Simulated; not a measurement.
# Al3Cu2: convergence and cost

The task, for Al3Cu2: test the k-point mesh shifted by half a step.

Program: an electronic-structure code. Level of theory: DFT r2SCAN, scalar-relativistic, plane waves, PAW. These are calculated values, not measurements.

## 1. The starting structure

It takes space group P-3m1 (No. 164, trigonal). The conventional cell has a = 4.092 Å, b = 4.092 Å, c = 4.993 Å, α = 90.00°, β = 90.00°, γ = 120.00°. Al (site symmetry -3m) is surrounded by 6 Cu at 2.49 Å. Al (site symmetry 3m) is surrounded by 5 Cu at 2.44 to 2.55 Å and 3 Al at 2.80 Å. Cu (site symmetry 3m) has 8 Al at 2.44 to 2.55 Å as nearest neighbours.

As a file:

```
CELL_PARAMETERS angstrom
4.09195 0.00000 0.00000
-2.04598 3.54373 0.00000
0.00000 0.00000 4.99278
ATOMIC_POSITIONS crystal
Al 0.00000 0.00000 0.00000
Al 0.33333 0.66667 0.34993
Al 0.66667 0.33333 0.65007
Cu 0.33333 0.66667 0.83951
Cu 0.66667 0.33333 0.16049
```

The structure comes from the Materials Project (structure only); it is used as listed.

## 2. The base run, which the others are set against

Input file input.yaml:

```yaml
crystal:
  lattice:
    - [4.0919516368, 0.0, 0.0]
    - [-2.0459758184, 3.5437340685, 0.0]
    - [0.0, 0.0, 4.9927787]
  atoms:
    - { symbol: Al, position: [0.0, 0.0, 0.0] }
    - { symbol: Al, position: [0.33333333, 0.66666667, 0.34992535] }
    - { symbol: Al, position: [0.66666667, 0.33333333, 0.65007465] }
    - { symbol: Cu, position: [0.33333333, 0.66666667, 0.83951213] }
    - { symbol: Cu, position: [0.66666667, 0.33333333, 0.16048787] }
basis:
  ecutwfc: 500
kpoints:
  mp_grid: { grid: [12, 12, 8] }
hamiltonian:
  xc: r2scan
scf:
  occupations: { method: gaussian, width: 0.1 }
output:
  forces: true
  stress: true
  eigenvalues: true
  populations: true
  write_density: true
  write_potential: true
  elf: true
  volumetric_format: npy
```

Its results, from an earlier run: -2976.9344 eV/atom at zero smearing, pressure 0.50 GPa, largest force 0.017 eV/Å, no gap on the mesh, in 9 SCF cycles and 86 s.

## 3. K-point mesh shifted by half a step set to 6×6×4

Input file input.yaml:

```yaml
crystal:
  lattice:
    - [4.0919516368, 0.0, 0.0]
    - [-2.0459758184, 3.5437340685, 0.0]
    - [0.0, 0.0, 4.9927787]
  atoms:
    - { symbol: Al, position: [0.0, 0.0, 0.0] }
    - { symbol: Al, position: [0.3333333333, 0.6666666667, 0.34992535] }
    - { symbol: Al, position: [0.6666666667, 0.3333333333, 0.65007465] }
    - { symbol: Cu, position: [0.3333333333, 0.6666666667, 0.83951213] }
    - { symbol: Cu, position: [0.6666666667, 0.3333333333, 0.16048787] }
basis:
  ecutwfc: 500
kpoints:
  mp_grid: { grid: [6, 6, 4], shift: [0.5, 0.5, 0.5] }
hamiltonian:
  xc: r2scan
scf:
  occupations: { method: gaussian, width: 0.1 }
output:
  forces: true
  stress: true
  eigenvalues: true
```

On the command line:

```bash
$ dft run input.yaml --threads 1 --pin off --max-ram 2560MiB --backend cpu --events-out ev --progress --plain --runs-dir out
```

Output (excerpt; [...] marks lines left out):

```text
Warning: crystal.symmetry: narrowed to the stabiliser of the k-point mesh — unitary ops 12 → 4; excluded 8 operations that carry a point of the 6×6×4 mesh (shift [0.5, 0.5, 0.5]) off the mesh (the run samples exactly the mesh kpoints.mp_grid names, as under crystal.symmetry.detect: false, [...]
Warning: RAYON_NUM_THREADS=1 ignored (pool sized by the plan → 1); use --threads N
[...]
Pseudopotentials: kind: paw
Pseudopotential: Al, paw, valence charge 3, recommended cutoff 500 eV (meta_gga), Al.paw
Pseudopotential: Cu, paw, valence charge 19, recommended cutoff 500 eV (meta_gga), Cu.paw
Functional definition: r2SCAN
[...]
Crystal: 5 atoms, lattice volume = 72.399 Å³
Basis set: ecut = 500 eV, 1861 PW (Γ), exchange–correlation on 120×120×160 points (64 copies of the dense FFT grid, shifted against one another)
Bands: 29, of which v1, the nominal top of the filled ones, is band 24 counted from 1 (23 counted from 0)
Symmetry: 4 space group operations
k-points: 42 of 144
[...]
SCF iter   1: F=—  HF=-14884.685004 eV  |F-HF|=—  |Δ(HF+E_count)|=         —  Δρ=2.47e-2  dr2=2.96e-1  dr2_τ=1.83e-2  ethr=1.77e-3  ⟨swp⟩=6.5  Hψ=5524  notcnv=0
[...]
SCF iter   9: F=-14884.674829 eV  HF=-14884.674829 eV  |F-HF|=4.54e-9  |Δ(HF+E_count)|=   4.21e-9  Δρ=3.46e-6  dr2=1.70e-8  dr2_τ=7.59e-11  ethr=2.13e-10  ⟨swp⟩=8.4  Hψ=4949  notcnv=0
[...]
SCF converged after 9 iterations
Free energy (F): -14884.674829 eV
[...]
E sigma→0 (E₀):  -14884.672146 eV
Entropy (-TS):   -0.005365 eV (-1.073 meV/atom)
Fermi energy:    11.334504 eV
[...]
--- Forces (eV/Å), atoms counted from 1 ---
  atom   1  Al    -0.00000000     0.00000000     0.00000000
  atom   2  Al     0.05074846    -0.02929964     0.00885213
  atom   3  Al    -0.05074846     0.02929964    -0.00885213
  atom   4  Cu     0.01546880    -0.00893092     0.01754434
  atom   5  Cu    -0.01546880     0.00893092    -0.01754434
[...]
--- Stress (GPa, compression-positive) ---
        1.631857      -0.940441       0.129419
       -0.940441       0.545930      -0.074720
        0.129419      -0.074720      -0.504896
  P = ⅓ Tr σ = 0.5576 GPa (5.576 kbar)
--- Band table (eV; the first three rows and the last of 42) ---
[...]
```

Run time: 24 s. Hardware: 1 thread of Intel Xeon at 2.50GHz (Skylake/Cascade Lake), shared host; peak memory 0.56 GiB.

Result: -2976.9344 eV/atom at zero smearing, pressure 0.56 GPa, largest force 0.059 eV/Å and no gap on the mesh. The log warns that the mesh lowers the symmetry.

## 4. K-point mesh shifted by half a step: 6×6×6

Changes to input.yaml since step 3:

```diff
@@ -14,3 +14,3 @@
 kpoints:
-  mp_grid: { grid: [6, 6, 4], shift: [0.5, 0.5, 0.5] }
+  mp_grid: { grid: [6, 6, 6], shift: [0.5, 0.5, 0.5] }
 hamiltonian:
```

On the command line:

```bash
$ dft run input.yaml --threads 1 --pin off --max-ram 2560MiB --backend cpu --events-out ev --progress --plain --runs-dir out
```

Output (excerpt; [...] marks lines left out):

```text
Warning: crystal.symmetry: narrowed to the stabiliser of the k-point mesh — unitary ops 12 → 4; excluded 8 operations that carry a point of the 6×6×6 mesh (shift [0.5, 0.5, 0.5]) off the mesh (the run samples exactly the mesh kpoints.mp_grid names, as under crystal.symmetry.detect: false, [...]
Warning: RAYON_NUM_THREADS=1 ignored (pool sized by the plan → 1); use --threads N
[...]
Pseudopotentials: kind: paw
Pseudopotential: Al, paw, valence charge 3, recommended cutoff 500 eV (meta_gga), Al.paw
Pseudopotential: Cu, paw, valence charge 19, recommended cutoff 500 eV (meta_gga), Cu.paw
Functional definition: r2SCAN
[...]
Crystal: 5 atoms, lattice volume = 72.399 Å³
Basis set: ecut = 500 eV, 1861 PW (Γ), exchange–correlation on 120×120×160 points (64 copies of the dense FFT grid, shifted against one another)
Bands: 29, of which v1, the nominal top of the filled ones, is band 24 counted from 1 (23 counted from 0)
Symmetry: 4 space group operations
k-points: 63 of 216
[...]
SCF iter   1: F=—  HF=-14884.688067 eV  |F-HF|=—  |Δ(HF+E_count)|=         —  Δρ=2.46e-2  dr2=2.96e-1  dr2_τ=1.83e-2  ethr=1.77e-3  ⟨swp⟩=6.4  Hψ=8276  notcnv=0
[...]
SCF iter   9: F=-14884.678501 eV  HF=-14884.678501 eV  |F-HF|=2.86e-9  |Δ(HF+E_count)|=  7.91e-10  Δρ=2.76e-6  dr2=1.10e-8  dr2_τ=4.68e-11  ethr=2.13e-10  ⟨swp⟩=8.4  Hψ=7389  notcnv=0
[...]
SCF converged after 9 iterations
Free energy (F): -14884.678501 eV
[...]
E sigma→0 (E₀):  -14884.675452 eV
Entropy (-TS):   -0.006099 eV (-1.220 meV/atom)
Fermi energy:    11.325645 eV
[...]
--- Forces (eV/Å), atoms counted from 1 ---
  atom   1  Al     0.00000000     0.00000000     0.00000000
  atom   2  Al     0.01415551    -0.00817269    -0.01084571
  atom   3  Al    -0.01415551     0.00817269     0.01084571
  atom   4  Cu     0.00118416    -0.00068367     0.01589616
  atom   5  Cu    -0.00118416     0.00068367    -0.01589616
[...]
--- Stress (GPa, compression-positive) ---
        0.653371      -0.163299      -0.018014
       -0.163299       0.464809       0.010400
       -0.018014       0.010400       0.468822
  P = ⅓ Tr σ = 0.5290 GPa (5.290 kbar)
--- Band table (eV; the first three rows and the last of 63) ---
[...]
```

Wall time 33 s (1 thread of Intel Xeon at 2.50GHz (Skylake/Cascade Lake), shared host); peak memory 0.6 GiB.

This run gives -2976.9351 eV/atom at zero smearing, pressure 0.53 GPa, largest force 0.020 eV/Å and no gap on the mesh. The log warns that the mesh lowers the symmetry.

## 5. K-point mesh shifted by half a step set to 12×12×6

Changes to input.yaml since step 4:

```diff
@@ -14,3 +14,3 @@
 kpoints:
-  mp_grid: { grid: [6, 6, 6], shift: [0.5, 0.5, 0.5] }
+  mp_grid: { grid: [12, 12, 6], shift: [0.5, 0.5, 0.5] }
 hamiltonian:
```

On the command line:

```bash
$ dft run input.yaml --threads 1 --pin off --max-ram 2560MiB --backend cpu --events-out ev --progress --plain --runs-dir out
```

Output (excerpt; [...] marks lines left out):

```text
Warning: crystal.symmetry: narrowed to the stabiliser of the k-point mesh — unitary ops 12 → 4; excluded 8 operations that carry a point of the 12×12×6 mesh (shift [0.5, 0.5, 0.5]) off the mesh (the run samples exactly the mesh kpoints.mp_grid names, as under crystal.symmetry.detect: [...]
Warning: RAYON_NUM_THREADS=1 ignored (pool sized by the plan → 1); use --threads N
[...]
Pseudopotentials: kind: paw
Pseudopotential: Al, paw, valence charge 3, recommended cutoff 500 eV (meta_gga), Al.paw
Pseudopotential: Cu, paw, valence charge 19, recommended cutoff 500 eV (meta_gga), Cu.paw
Functional definition: r2SCAN
[...]
Crystal: 5 atoms, lattice volume = 72.399 Å³
Basis set: ecut = 500 eV, 1861 PW (Γ), exchange–correlation on 120×120×160 points (64 copies of the dense FFT grid, shifted against one another)
Bands: 29, of which v1, the nominal top of the filled ones, is band 24 counted from 1 (23 counted from 0)
Symmetry: 4 space group operations
k-points: 234 of 864
[...]
SCF iter   1: F=—  HF=-14884.686724 eV  |F-HF|=—  |Δ(HF+E_count)|=         —  Δρ=2.45e-2  dr2=2.91e-1  dr2_τ=1.83e-2  ethr=1.77e-3  ⟨swp⟩=6.4  Hψ=30877  notcnv=0
[...]
SCF iter   9: F=-14884.677889 eV  HF=-14884.677889 eV  |F-HF|=3.06e-9  |Δ(HF+E_count)|=  8.04e-10  Δρ=2.89e-6  dr2=1.20e-8  dr2_τ=5.20e-11  ethr=2.13e-10  ⟨swp⟩=8.3  Hψ=27482  notcnv=0
[...]
SCF converged after 9 iterations
Free energy (F): -14884.677889 eV
[...]
E sigma→0 (E₀):  -14884.675373 eV
Entropy (-TS):   -0.005033 eV (-1.007 meV/atom)
Fermi energy:    11.300301 eV
[...]
--- Forces (eV/Å), atoms counted from 1 ---
  atom   1  Al     0.00000000    -0.00000000     0.00000000
  atom   2  Al     0.00640920    -0.00370035     0.00434419
  atom   3  Al    -0.00640920     0.00370035    -0.00434419
  atom   4  Cu     0.00276044    -0.00159374     0.01448532
  atom   5  Cu    -0.00276044     0.00159374    -0.01448532
[...]
--- Stress (GPa, compression-positive) ---
        0.672931      -0.120141       0.043944
       -0.120141       0.534204      -0.025371
        0.043945      -0.025371       0.294112
  P = ⅓ Tr σ = 0.5004 GPa (5.004 kbar)
--- Band table (eV; the first three rows and the last of 234) ---
[...]
```

Run time: 1.8 min. Hardware: 1 thread of Intel Xeon at 2.50GHz (Skylake/Cascade Lake), shared host; peak memory 0.85 GiB.

This run gives -2976.9351 eV/atom at zero smearing, pressure 0.50 GPa, largest force 0.015 eV/Å and no gap on the mesh. The log warns that the mesh lowers the symmetry.

## 6. What the k-point mesh shifted by half a step changes

ΔE: energy per atom at zero smearing, less that of the base run (12×12×8 mesh through Γ, Gaussian smearing of 0.1 eV). Pressure is positive in compression.

```
shifted mesh  ΔE (meV/atom)  pressure (GPa)  largest change of a force component (eV/Å)  irreducible points  SCF cycles  CPU time
       6×6×4          -0.06            0.56                                       0.051                  42           9      24 s
       6×6×6          -0.72            0.53                                       0.014                  63           9      32 s
     12×12×6          -0.70            0.50                                       0.006                 234           9   1.8 min
```

The times were taken beside other jobs on the same host; read them as orders of magnitude.

## 7. Summary of results

| quantity | value |
| --- | --- |
| largest energy shift, k-point mesh shifted by half a step | -0.72 meV/atom at 6×6×6 |

The densest shifted mesh lands 0.70 meV/atom from the base run. The shift lowers the symmetry that the mesh keeps.
